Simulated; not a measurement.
# C5H5F3: trial inputs and their diagnosis

3 inputs were typed for C5H5F3. Each is run as it stands; the log then has to tell whether the result can be used.

Program: an electronic-structure code, Gaussian basis. Level of theory: the settings change from run to run. These are calculated values, not measurements.

### Step 1. The molecule

An earlier PBE0-D4 in a triple-zeta def2 set relaxation fixed the geometry.

SMILES `FC1=CC[C@H](F)[C@H]1F`, 13 atoms, charge 0, spin multiplicity 1.

Atoms are counted from 1 here; the program's logs count them from 0.

Bond lengths: F1–C2 1.327 Å, C2–C3 1.324 Å, C2–C7 1.487 Å, C3–C4 1.496 Å, C3–H9 1.082 Å, C4–C5 1.533 Å, C4–H10 1.093 Å, C4–H11 1.095 Å, C5–F6 1.384 Å, C5–C7 1.531 Å, C5–H12 1.092 Å, C7–F8 1.387 Å, C7–H13 1.094 Å. Angles: F1–C2–C3 126.5°, F1–C2–C7 119.3°, C3–C2–C7 114.2°, C2–C3–C4 110.7°, C2–C3–H9 124.9°, C4–C3–H9 124.4°, C3–C4–C5 104.2°, C3–C4–H10 112.9°, C3–C4–H11 111.9°, C5–C4–H10 108.8°, C5–C4–H11 112.0°, H10–C4–H11 107.1°, C4–C5–F6 109.6°, C4–C5–C7 107.0°, C4–C5–H12 113.7°, F6–C5–C7 108.9°, F6–C5–H12 107.7°, C7–C5–H12 110.0° and more.

### Step 2. Try 1

in.yaml

```yaml
crystal:
  periodic: [false, false, false]
  atoms:
    - {symbol: F, position_ang: [-2.101155, -1.597640, -0.097423]}
    - {symbol: C, position_ang: [-0.994766, -0.873867, 0.014480]}
    - {symbol: C, position_ang: [0.033710, -1.126583, 0.809495]}
    - {symbol: C, position_ang: [1.095324, -0.085643, 0.646174]}
    - {symbol: C, position_ang: [0.459201, 0.959109, -0.278575]}
    - {symbol: F, position_ang: [0.150043, 2.095172, 0.448205]}
    - {symbol: C, position_ang: [-0.836529, 0.347936, -0.817774]}
    - {symbol: F, position_ang: [-0.705706, 0.016170, -2.158231]}
    - {symbol: H, position_ang: [0.105883, -1.974589, 1.477693]}
    - {symbol: H, position_ang: [1.366462, 0.395944, 1.589188]}
    - {symbol: H, position_ang: [2.014347, -0.503348, 0.223266]}
    - {symbol: H, position_ang: [1.102889, 1.260817, -1.107323]}
    - {symbol: H, position_ang: [-1.669204, 1.051922, -0.734375]}
basis:
  gaussian: {orbitals: def2-mTZVPP}
magnetization: {spin_polarized: true, initial_magnetization: 2}
hamiltonian: {xc: {name: HF}}
correlation: {method: mp2, frozen_orbitals: {F: 0}}
output: {forces: true}
```

Launch:

```
dft run in.yaml --threads 4 --pin off --events-out ev --progress --plain --max-ram 11315MiB
```

Standard output:

```text
Functional definition: HF
  name "HF"
  cite "Fock, Z. Phys. 61, 126 (1930) doi:10.1007/BF01340294"
  parent pbe
  exchange = exact_x
  correlation = 0
Error: "frozen_orbitals" has no count for C
```

Run time: 0.05 s. Hardware: 4 threads of AMD EPYC 7R43, shared host.

Diagnosis: The program refused the input. Frozen orbitals are typed for one element alone, and the program wants a count for each. It also asks for charge 0 and multiplicity 3, another species or state than the molecule above. To mend it, leave frozen_orbitals out, or give every element a count that its core really has, and set charge and spin to those of the species named.

### Step 3. Try 2

in.yaml

```yaml
crystal:
  periodic: [false, false, false]
  atoms:
    - {symbol: F, position_ang: [-2.101155, -1.597640, -0.097423]}
    - {symbol: C, position_ang: [-0.994766, -0.873867, 0.014480]}
    - {symbol: C, position_ang: [0.033710, -1.126583, 0.809495]}
    - {symbol: C, position_ang: [1.095324, -0.085643, 0.646174]}
    - {symbol: C, position_ang: [0.459201, 0.959109, -0.278575]}
    - {symbol: F, position_ang: [0.150043, 2.095172, 0.448205]}
    - {symbol: C, position_ang: [-0.836529, 0.347936, -0.817774]}
    - {symbol: F, position_ang: [-0.705706, 0.016170, -2.158231]}
    - {symbol: H, position_ang: [0.105883, -1.974589, 1.477693]}
    - {symbol: D, position_ang: [1.366462, 0.395944, 1.589188]}
    - {symbol: H, position_ang: [2.014347, -0.503348, 0.223266]}
    - {symbol: H, position_ang: [1.102889, 1.260817, -1.107323]}
    - {symbol: H, position_ang: [-1.669204, 1.051922, -0.734375]}
basis:
  gaussian: {orbitals: aug-cc-pVDZ, point_charges: [{charge: 2.00, position_ang: [4.949, -0.494, 0.557]}]}
total_charge: 1
magnetization: {spin_polarized: true, initial_magnetization: 1}
hamiltonian: {xc: {name: wB97X}}
```

Same command.

Standard output:

```text
Error: YAML parse error: error: line 13 column 16: `D` is not an element symbol (H … Og, case-exact)
  --> <input>:13:16
   |
11 |     - {symbol: F, position_ang: [-0.705706, 0.016170, -2.158231]}
12 |     - {symbol: H, position_ang: [0.105883, -1.974589, 1.477693]}
13 |     - {symbol: D, position_ang: [1.366462, 0.395944, 1.589188]}
   |                ^ `D` is not an element symbol (H … Og, case-exact)
14 |     - {symbol: H, position_ang: [2.014347, -0.503348, 0.223266]}
15 |     - {symbol: H, position_ang: [1.102889, 1.260817, -1.107323]}
   |
```

Run time: 0.05 s. Hardware: 4 threads of AMD EPYC 7R43, shared host.

Diagnosis: The program refused the input. An element symbol is wrong. It also asks for charge 1 and multiplicity 2, another species or state than the molecule above. Fix: correct the symbol, and remove the point charge, and set charge and spin to those of the species named.

### Step 4. Try 3

in.yaml

```yaml
crystal:
  periodic: [false, false, false]
  atoms:
    - {symbol: F, position_ang: [-4.578375, -3.298853, -0.743280]}
    - {symbol: C, position_ang: [-2.584256, -1.385040, -0.440129]}
    - {symbol: C, position_ang: [0.170430, -2.617901, 1.579755]}
    - {symbol: C, position_ang: [2.612549, -0.035283, 1.392774]}
    - {symbol: C, position_ang: [0.637719, 2.325390, -0.299795]}
    - {symbol: F, position_ang: [0.361264, 4.221330, 0.886924]}
    - {symbol: C, position_ang: [-1.866235, 1.166983, -2.063532]}
    - {symbol: F, position_ang: [-1.675450, 0.395977, -5.106699]}
    - {symbol: H, position_ang: [0.228112, -4.496292, 3.782243]}
    - {symbol: H, position_ang: [3.141939, 0.290198, 4.018581]}
    - {symbol: H, position_ang: [4.096934, -1.389757, 0.388813]}
    - {symbol: H, position_ang: [2.652632, 2.706842, -2.709684]}
    - {symbol: H, position_ang: [-4.178635, 2.107966, -2.111448]}
basis:
  gaussian: {orbitals: cc-pVTZ, nuclear_model: gaussian}
hamiltonian: {xc: {name: HSE06}}
correlation: {method: rpa}
scf: {lower_state_search: light}
```

The command is unchanged.

Standard output, shortened:

```text
Functional definition: HSE06
  name "HSE06"
  cite "Heyd, Scuseria & Ernzerhof, J. Chem. Phys. 118, 8207 (2003) doi:10.1063/1.1564060"
  cite "Krukau, Vydrov, Izmaylov & Scuseria, J. Chem. Phys. 125, 224106 (2006) doi:10.1063/1.2404663"
  cite "Heyd & Scuseria, J. Chem. Phys. 120, 7274 (2004) doi:10.1063/1.1668634"
  cite "Ernzerhof & Perdew, J. Chem. Phys. 109, 3313 (1998) doi:10.1063/1.476928"
  cite "Perdew, Burke & Ernzerhof, Phys. Rev. Lett. 77, 3865 (1996) doi:10.1103/PhysRevLett.77.3865"
  parent pbe
[...]
  # The whole range is PBE's own exchange, as in plane waves. The composition of these papers is wPBEh.
[...]
1764 factors; integrals over basis functions are off by at most 1.9e-3 eV
153 factors; integrals over basis functions are off by at most 2.6e-6 eV
[...]
mean field -13340.04168571 eV, -490.2374897449 hartree, gradient 2.7e-6 eV, S^2 0.000000; 10 other end points of the search recorded, 0 dependent functions left out; unrestricted orbitals would lower it
[...]
unrestricted determinant -13309.57696597 eV, -489.1179319440 hartree, S^2 8.6617
8 core orbitals not correlated: weight in the atoms' cores, before any rotation towards them, 1.000 or more for the frozen orbitals, at most 0.000 for the correlated occupied ones
reference -13275.02510252 eV, -487.8481743826 hartree; 23, 23 occupied and 279, 279 virtual orbitals, 1764 factors
Total energy: -13354.34922720 eV, -490.7632821967 hartree
```

Run time: 77 s. Hardware: 4 threads of AMD EPYC 7R43, shared host; peak memory 1.1 GiB.

Diagnosis: The run converged, but a converged run isn't a right one. The geometry is stretched to more than twice its size. The shortest distance is 2.25 Å (C4–H11), against 1.08 Å in the relaxed molecule. Its coordinates are also moved off the relaxed structure (shortest distance 2.25 Å, against 1.08 Å), and have to be restored too. Its energy is no property of the relaxed molecule. To mend it, use the relaxed coordinates.

### Step 5. How the tries ended

| try | level | ended | cause | time |
| --- | --- | --- | --- | --- |
| 1 | MP2/def2-mTZVPP | refused | frozen orbitals are typed for one element alone, and the program wants a count for each | 0.05 s |
| 2 | wB97X/aug-cc-pVDZ | refused | an element symbol is wrong | 0.05 s |
| 3 | RPA/cc-pVTZ | converged | the geometry is stretched to more than twice its size | 77 s |

2 refused, 1 converged. A refusal costs next to no computing time. The dangerous case is the input that converges on a wrong geometry, charge, spin, basis or grid: often only a look at the input shows it.
